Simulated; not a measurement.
# HoSbTe3: what a guessed cell relaxes into, part 2 of 2

The task: take a trial cell of HoSbTe3 to zero force and stress.

DFT PBE, scalar-relativistic, plane waves, PAW; 4f electrons in the core of a trivalent norm-conserving potential.

## 4. Final relaxation

The end of the coarse run is made exact in the group found at a tolerance of 0.06 Å and reduced to its primitive cell.

The input, input.yaml:

```yaml
crystal:
  lattice:
    - [5.6706414752, 0.0, 0.0]
    - [0.0, 5.6706414752, 0.0]
    - [0.0, 0.0, 5.6706414752]
  atoms:
    - { symbol: Ho, position: [0.0, 0.0, 0.0] }
    - { symbol: Sb, position: [0.5, 0.5, 0.5] }
    - { symbol: Te, position: [0.0, 0.5, 0.5] }
    - { symbol: Te, position: [0.5, 0.0, 0.5] }
    - { symbol: Te, position: [0.5, 0.5, 0.0] }
basis:
  ecutwfc: 690
kpoints:
  mp_grid: { grid: [8, 8, 8] }
hamiltonian:
  xc: pbe
  pseudopotentials:
    kind: paw
    paw: { Ho: "pseudopotentials/pbe/nc/lanthanide_3plus/Ho.nc.paw" }
scf:
  occupations: { method: gaussian, width: 0.1 }
output:
  forces: true
  stress: true
  eigenvalues: true
relax:
  adjacent_minimum: "off"
  f_tol: 0.01
  max_steps: 80
  cell: { stress_tol: 0.05 }
```

Run with:

```console
dft run input.yaml --threads 1 --pin off --max-ram 2560MiB --backend cpu --events-out ev --progress --plain --runs-dir out
```

The log of the run:

```text
Warning: RAYON_NUM_THREADS=1 ignored (pool sized by the plan → 1); use --threads N
Ho: read from a norm-conserving record beside PAW files; such a site has no one-centre terms, and under a hybrid no exact exchange with its core (scaled_semilocal), whatever hamiltonian.pseudopotentials.frozen_core_exchange says
Engine: dft, x86_64-unknown-linux-gnu
Pseudopotentials: kind: paw
Pseudopotential: Ho, nc, valence charge 11, recommended cutoff 680.284656 eV (normal), <dir>
Pseudopotential: Sb, paw, valence charge 15, recommended cutoff 420 eV (normal), Sb.paw
Pseudopotential: Te, paw, valence charge 16, recommended cutoff 420 eV (normal), Te.paw
Functional definition: PBE
  parameter kappa = 0.804
  parameter beta = 0.06672455060314922
  exchange = pbe_x(kappa = kappa, mu = beta*pi^2/3)
  correlation = pbe_c(beta = beta)
Crystal: 5 atoms, lattice volume = 182.346 Å³
Basis set: ecut = 690 eV, 7497 PW (Γ), exchange–correlation on 100×100×100 points (8 copies of the dense FFT grid, shifted against one another)
Bands: 45, of which v1, the nominal top of the filled ones, is band 37 counted from 1 (36 counted from 0)
Symmetry: 48 space group operations
Space group: Pm-3m (ITA 221), of the structure as read, at distance tolerance 5.7e-5 Å
k-points: 35 of 512
Non-local potential: Ho, projectors of the file, l = 0: 2, l = 1: 2, l = 2: 2, l = 3: 1
Non-local potential: Sb, projectors of the file, l = 0: 2, l = 1: 2, l = 2: 2, l = 3: 2
Non-local potential: Te, projectors of the file, l = 0: 2, l = 1: 2, l = 2: 2, l = 3: 2
PAW form: soft (Blöchl's): semilocal exchange-correlation on the pseudo side does not see the compensation charge
PAW one-centre angular grid: Sb, 590 points (default); XC on 64 Gauss nodes
PAW one-centre angular grid: Te, 590 points (default); XC on 64 Gauss nodes
Initial density: superposition of atomic densities (chi_scale 0.1, normalization cell, long waves kept (reshape's long-wave potential 0.01 eV rms))
Initial wavefunctions: pseudopotential atomic-orbital guess
Functional: x = pbe(κ = 0.804, μ = 0.2195149727645171), c = pbe(β = 0.06672455060314922)
SCF iter   1: F=—  HF=-28625.474677 eV  |F-HF|=—  |Δ(HF+E_count)|=         —  Δρ=1.74e-2  dr2=1.10e0  ethr=3.10e-3  ⟨swp⟩=7.4  Hψ=6268  notcnv=0
preconditioner: auto → Kerker (q_TF=auto, 2.348 Å⁻¹)  [metal: Δε(μ)=0.063 eV  Ē_g=6.392 eV  σ=0.100 eV  W_gap=0.33  n_scr=32 (ndim 8)  ℏωp=14.0 eV  f_vac=0.002  D(μ)=2.40/eV (n_scr^D=6)]
SCF iter   2: F=—  HF=-28625.307903 eV  |F-HF|=—  |Δ(HF+E_count)|=   1.67e-1  Δρ=1.10e-2  dr2=4.22e-1  ethr=1.48e-3  ⟨swp⟩=2.1  Hψ=1979  notcnv=0  defer=43
SCF iter   3: F=—  HF=-28625.233053 eV  |F-HF|=—  |Δ(HF+E_count)|=   7.48e-2  Δρ=2.19e-3  dr2=1.28e-2  ethr=5.70e-4  ⟨swp⟩=2.7  Hψ=2330  notcnv=0  defer=54
SCF iter   4: F=—  HF=-28625.234651 eV  |F-HF|=—  |Δ(HF+E_count)|=   1.60e-3  Δρ=9.26e-4  dr2=3.26e-3  ethr=1.73e-5  ⟨swp⟩=2.1  Hψ=2938  notcnv=0  defer=46
SCF iter   5: F=—  HF=-28625.235200 eV  |F-HF|=—  |Δ(HF+E_count)|=   5.49e-4  Δρ=2.38e-4  dr2=1.67e-4  ethr=4.40e-6  ⟨swp⟩=2.0  Hψ=2049  notcnv=0  defer=46
SCF iter   6: F=—  HF=-28625.235293 eV  |F-HF|=—  |Δ(HF+E_count)|=   9.28e-5  Δρ=1.05e-4  dr2=3.75e-5  ethr=2.26e-7  ⟨swp⟩=2.1  Hψ=2638  notcnv=0  defer=46
SCF iter   7: F=—  HF=-28625.235168 eV  |F-HF|=—  |Δ(HF+E_count)|=   1.25e-4  Δρ=3.50e-5  dr2=4.55e-6  ethr=5.07e-8  ⟨swp⟩=2.1  Hψ=2375  notcnv=0  defer=46
SCF iter   8: F=—  HF=-28625.235170 eV  |F-HF|=—  |Δ(HF+E_count)|=   1.67e-6  Δρ=1.08e-5  dr2=3.01e-7  ethr=6.14e-9  ⟨swp⟩=2.0  Hψ=2629  notcnv=0  defer=46
SCF iter   9: F=-28625.235170 eV  HF=-28625.235170 eV  |F-HF|=5.06e-9  |Δ(HF+E_count)|=   3.59e-7  Δρ=2.54e-6  dr2=1.15e-8  ethr=1.35e-10  ⟨swp⟩=12.5  Hψ=7911  notcnv=0
SCF 1 converged in 9 iterations: F = -28625.235170 eV  dr2 = 1.15e-8
relax step   1: F+E_penalty+E_count = -28625.23516998 eV  Δ(F+E_penalty+E_count) = +0.000e0 eV  max|allowed force component| = 3.011e-29 eV/Å  Δτ_max = 0.0000 Å  P = -0.368 GPa  Ω = 182.346 Å³  (9 SCF iters, dr2 threshold 1.00e-7 eV, accepted)
Crystal: 5 atoms, lattice volume = 180.621 Å³
Basis set: ecut = 690 eV, 7441 PW (Γ), exchange–correlation on 100×100×100 points (8 copies of the dense FFT grid, shifted against one another)
Initial density: handed on by an earlier stage of this run
Initial wavefunctions: those handed on with the density
iter 1 solved again at ethr=1.62e-6 eV; its pass at ethr=3.10e-3 eV (dr2=1.20e-3 eV) is discarded
SCF iter   1: F=—  HF=-28625.237367 eV  |F-HF|=—  |Δ(HF+E_count)|=         —  Δρ=3.54e-4  dr2=9.48e-4  ethr=1.62e-6  ⟨swp⟩=3.5  Hψ=8230  notcnv=0
preconditioner: auto → Kerker (q_TF=auto, 2.351 Å⁻¹)  [metal: Δε(μ)=0.035 eV  Ē_g=6.547 eV  σ=0.100 eV  W_gap=0.19  n_scr=32 (ndim 8)  ℏωp=14.1 eV  f_vac=0.002  D(μ)=1.92/eV (n_scr^D=6)]
SCF iter   2: F=—  HF=-28625.237237 eV  |F-HF|=—  |Δ(HF+E_count)|=   1.30e-4  Δρ=1.65e-4  dr2=1.92e-4  ethr=1.28e-6  ⟨swp⟩=1.4  Hψ=1741  notcnv=0
SCF iter   3: F=—  HF=-28625.237057 eV  |F-HF|=—  |Δ(HF+E_count)|=   1.80e-4  Δρ=4.94e-5  dr2=6.77e-6  ethr=2.60e-7  ⟨swp⟩=2.0  Hψ=2187  notcnv=0
SCF iter   4: F=—  HF=-28625.237058 eV  |F-HF|=—  |Δ(HF+E_count)|=   5.94e-7  Δρ=1.33e-5  dr2=5.06e-7  ethr=9.15e-9  ⟨swp⟩=2.0  Hψ=2168  notcnv=0
SCF iter   5: F=-28625.237058 eV  HF=-28625.237058 eV  |F-HF|=6.75e-9  |Δ(HF+E_count)|=   1.23e-7  Δρ=4.23e-6  dr2=5.46e-8  ethr=4.58e-10  ⟨swp⟩=7.5  Hψ=7351  notcnv=0
SCF 2 converged in 5 iterations: F = -28625.237058 eV  dr2 = 5.46e-8
relax step   2: F+E_penalty+E_count = -28625.23705764 eV  Δ(F+E_penalty+E_count) = -1.888e-3 eV  max|allowed force component| = 2.535e-29 eV/Å  Δτ_max = 0.0000 Å  P = +0.023 GPa  Ω = 180.621 Å³  energy of the carried Pulay correction = +1.348e-5 eV  (5 SCF iters, dr2 threshold 3.39e-7 eV, accepted)
Initial wavefunctions: pseudopotential atomic-orbital guess (no wavefunctions were taken with the density)
iter 1 solved again at ethr=1.83e-7 eV; its pass at ethr=3.10e-3 eV (dr2=1.35e-4 eV) is discarded
SCF iter   1: F=—  HF=-28625.237195 eV  |F-HF|=—  |Δ(HF+E_count)|=         —  Δρ=4.61e-6  dr2=5.91e-8  ethr=1.83e-7  ⟨swp⟩=4.1  Hψ=11700  notcnv=0
eigensolver tolerance schedule: the retry pair's looser diagonalisation over-reported the residual by 2290.06 of it (diagonalisation noise at 0.16 of the residual, at the tolerance the schedule requests for it); recorded, not acted on — ethr = c·dr2/N_el stays at c = 1.0e-1
preconditioner: auto → Kerker (q_TF=auto, 2.351 Å⁻¹)  [metal: Δε(μ)=0.037 eV  Ē_g=6.558 eV  σ=0.100 eV  W_gap=0.20  n_scr=32 (ndim 8)  ℏωp=14.1 eV  f_vac=0.002  D(μ)=1.89/eV (n_scr^D=6)]
SCF iter   2: F=—  HF=-28625.237046 eV  |F-HF|=—  |Δ(HF+E_count)|=   1.49e-4  Δρ=2.89e-6  dr2=2.06e-8  ethr=7.99e-11  ⟨swp⟩=3.7  Hψ=4027  notcnv=0
SCF iter   3: F=—  HF=-28625.237046 eV  |F-HF|=—  |Δ(HF+E_count)|=   8.56e-9  Δρ=1.11e-6  dr2=4.74e-9  ethr=2.78e-11  ⟨swp⟩=2.4  Hψ=2644  notcnv=0
SCF iter   4: F=—  HF=-28625.237046 eV  |F-HF|=—  |Δ(HF+E_count)|=   1.13e-9  Δρ=4.12e-7  dr2=4.47e-10  ethr=6.40e-12  ⟨swp⟩=2.3  Hψ=2300  notcnv=0
SCF iter   5: F=—  HF=-28625.237046 eV  |F-HF|=—  |Δ(HF+E_count)|=  1.20e-10  Δρ=1.80e-7  dr2=6.05e-11  ethr=1.00e-12  ⟨swp⟩=2.3  Hψ=2704  notcnv=0
SCF iter   6: F=-28625.237046 eV  HF=-28625.237046 eV  |F-HF|=1.09e-11  |Δ(HF+E_count)|=  7.28e-12  Δρ=6.77e-8  dr2=1.21e-11  ethr=1.00e-12  ⟨swp⟩=6.3  Hψ=6448  notcnv=0
SCF 3 converged in 6 iterations: F = -28625.237046 eV  dr2 = 1.21e-11
relax step   3: F+E_penalty+E_count = -28625.23704609 eV  Δ(F+E_penalty+E_count) = +1.155e-5 eV  max|allowed force component| = 1.157e-29 eV/Å  Δτ_max = 0.0000 Å  P = +0.023 GPa  Ω = 180.621 Å³  stress off target by 2.33e-2 GPa  SCF on the basis re-selected at this cell (its energy is not comparable with the rows above)  (6 SCF iters)
basis re-selected at this cell: Δ(F+E_penalty+E_count) = +1.155e-5 eV, ΔP = -0.000 GPa vs the last step (what re-selecting the basis moved, of the pressure what is left beyond the Pulay correction that the steps carried, after the strain that the cell walked since its last selection, with what the two solves' SCF thresholds leave and, on support functions, any second-order correction that the steps lacked; it is no measure of the basis error at this ecutwfc). This SCF's stress stands 2.33e-2 GPa from its target on what of the cell is left free (relax.cell.stress_tol is 5.00e-2 GPa) and its largest allowed force component is 1.16e-29 eV/Å (relax.f_tol is 1.00e-2 eV/Å): within both
SCF converged after 6 iterations
Free energy (F): -28625.237046 eV
Harris-Foulkes:  -28625.237046 eV  (|F-HF|=1.09e-11)
Internal energy: -28625.227617 eV  (E = F + TS)
E sigma→0 (E₀):  -28625.232332 eV
Entropy (-TS):   -0.009429 eV (-1.886 meV/atom)
Fermi energy:    8.112829 eV
--- Per-component energies (eV) ---
  E_band       = -1181.099295
  E_kinetic    = 1035.648640
  E_local      = -7125.654015  (includes V_loc(G=0)·N_el)
  E_nonlocal   = -553.275623
  E_hartree    = 3853.078971
  E_xc         = -809.828593
  E_vxc        = -608.526086  (∫ρ·V_xc dr)
  E_paw        = -18563.190055  (= ΣΔE_a)
  E_vpaw       = -1635.450319  (= ΣTr[D̂ρ^β])
  E_aug_tail   = 0.000135  (compensation charges beyond the density's cutoff)
  E_ewald      = -6462.007078
  E_smearing   = -0.009429  (= −TS)
  E_closure    = -0.000000  (closes the sum)
  Σ components = -28625.237046   (vs F -28625.237046, Δ=0.00e0)
--- Forces (eV/Å), atoms counted from 1 ---
  atom   1  Ho    -0.00000000    -0.00000000    -0.00000000
  atom   2  Sb    -0.00000000    -0.00000000     0.00000000
  atom   3  Te    -0.00000000     0.00000000     0.00000000
  atom   4  Te     0.00000000     0.00000000    -0.00000000
  atom   5  Te    -0.00000000    -0.00000000     0.00000000
  max |Σ_I F_I| component: 2.63e-29 eV/Å
--- Stress (GPa, compression-positive) ---
        0.023309       0.000000      -0.000000
        0.000000       0.023309       0.000000
       -0.000000       0.000000       0.023309
  P = ⅓ Tr σ = 0.0233 GPa (0.233 kbar)
--- Band table (eV; the first three rows and the last of 35) ---
  k-point 0: bands = ["-43.9860", "-28.4818", "-28.4794", "-28.4794", "-28.4283", "-28.4283", "-28.4283", "-28.4215", "-28.4215", "-28.4215", "-28.3081", "-28.3081", "-28.3068", "-28.3068", "-28.3068", "-28.3052", "-21.3817", "-21.3817", "-21.3541", "-21.3541", "-21.3541", "-18.5662", "-18.5662", "-18.5662", "-4.9806", "-2.1154", "-2.1154", "1.4332", "2.5508", "2.5508", "2.5508", "6.9738", "6.9738", "6.9738", "6.9949", "6.9949", "6.9949", "7.8440", "8.6584", "8.6584", "8.8171", "8.8171", "8.8171", "12.6181", "12.6181"]
  k-point 1: bands = ["-43.9860", "-28.4816", "-28.4794", "-28.4792", "-28.4283", "-28.4280", "-28.4280", "-28.4217", "-28.4217", "-28.4215", "-28.3081", "-28.3080", "-28.3068", "-28.3068", "-28.3068", "-28.3053", "-21.3823", "-21.3817", "-21.3542", "-21.3542", "-21.3542", "-18.5664", "-18.5662", "-18.5662", "-4.9333", "-2.2261", "-2.1117", "1.0846", "2.5763", "2.5763", "3.1764", "6.5612", "6.8045", "6.8299", "6.8299", "6.9377", "6.9377", "8.3835", "8.7355", "8.8335", "8.9113", "9.0067", "9.0067", "12.5457", "12.8098"]
  k-point 2: bands = ["-43.9860", "-28.4812", "-28.4794", "-28.4787", "-28.4283", "-28.4272", "-28.4272", "-28.4224", "-28.4224", "-28.4215", "-28.3081", "-28.3077", "-28.3068", "-28.3068", "-28.3068", "-28.3055", "-21.3836", "-21.3817", "-21.3544", "-21.3544", "-21.3542", "-18.5666", "-18.5662", "-18.5662", "-4.8037", "-2.5116", "-2.1029", "0.7140", "2.6410", "2.6410", "4.2637", "6.1498", "6.4694", "6.5088", "6.5088", "6.8440", "6.8440", "8.8745", "8.8866", "9.2582", "9.3984", "9.4281", "9.4281", "11.6926", "12.3771"]
  k-point 34: bands = ["-43.9860", "-28.4779", "-28.4779", "-28.4779", "-28.4252", "-28.4252", "-28.4252", "-28.4242", "-28.4242", "-28.4242", "-28.3078", "-28.3071", "-28.3071", "-28.3071", "-28.3063", "-28.3063", "-21.3875", "-21.3875", "-21.3553", "-21.3553", "-21.3553", "-18.5669", "-18.5669", "-18.5669", "-2.8959", "-2.8959", "-2.8959", "-2.8502", "4.5995", "4.5995", "4.5995", "6.9786", "6.9786", "7.4766", "8.2014", "8.2014", "8.2014", "8.3304", "8.3304", "8.3304", "9.0907", "9.0907", "9.0907", "9.3561", "9.3561"]
--- Relaxed structure (2 steps of the walk, 2 accepted, 1 SCFs on fresh bases) ---
  F+E_penalty+E_count = -28625.23704609 eV   max|allowed force component| = 1.157e-29 eV/Å   (the final SCF, on the basis selected at the relaxed cell)
  cell:  # Å, volume = 180.6206 Å³
    - [5.65269763684181, 2.0864241064195054e-34, -6.419766481290786e-35]
    - [2.0864241064195054e-34, 5.65269763684181, -3.209883240645393e-35]
    - [0.0, -3.209883240645393e-35, 5.65269763684181]
  atoms:
    - { symbol: Ho, position: [1.500040273205649e-35, 3.980059687161215e-38, -2.2995900414709247e-37] }
    - { symbol: Sb, position: [0.5, 0.5, 0.5] }
    - { symbol: Te, position: [-5.5190160995302155e-36, 0.5, 0.5] }
    - { symbol: Te, position: [0.5, -2.653373124773944e-38, 0.5] }
    - { symbol: Te, position: [0.5, 0.5, -5.306746249548289e-38] }
```

Wall time 4.3 min (1 thread of Intel Xeon at 2.50GHz (Skylake/Cascade Lake), shared host); peak memory 0.8 GiB.

Step by step:

```
step  energy from step 1 (eV/cell)  largest force component (eV/Å)  pressure (GPa)  volume (Å³)
   1                        0.0000                          0.0000           -0.37       182.35
   2                       -0.0019                          0.0000            0.02       180.62
   3                       -0.0019                          0.0000            0.02       180.62
```

Step 1 is the start. Step 3 repeats the geometry before it on a plane-wave basis chosen anew for that cell, so its energy need not be comparable with the rows above.

|  | before | after | change |
| --- | --- | --- | --- |
| a (Å) | 5.671 | 5.653 | -0.3 % |
| b (Å) | 5.671 | 5.653 | -0.3 % |
| c (Å) | 5.671 | 5.653 | -0.3 % |
| volume (Å³/atom) | 36.47 | 36.12 | -0.9 % |
| shortest distance (Å) | 2.835 | 2.826 | -0.3 % |
| space group (0.01 Å) | Pm-3m | Pm-3m | same |

The run keeps the 48 symmetry operations of the start, so it could not have lowered the symmetry.

## 5. Outcome

What follows sums up all 2 parts. Changes of volume or cell count from the first structure of part 1.

```
                              quantity                                                                      value
symmetry at the end (tolerance 0.05 Å)                                                space group Pm-3m (No. 221)
                     conventional cell  a = 5.653 Å, b = 5.653 Å, c = 5.653 Å, α = 90.00°, β = 90.00°, γ = 90.00°
                                volume                                                              36.12 Å³/atom
              energy over the elements                                                              +0.10 eV/atom
                       gap on the mesh                                                               none (metal)
```

In words: The space group Pm-3m (No. 221) is kept, and the volume per atom grows by 21.2 % from the first guess. The formation energy is positive, so the separate elements lie lower. No finished test with a distortion of lower symmetry is shown, so the end may be a saddle point. Spin-orbit coupling is left out for Ho, Sb, Te. The lanthanide's 4f electrons sit in the core of its potential, so it is trivalent by construction and shows no f bands or moments.

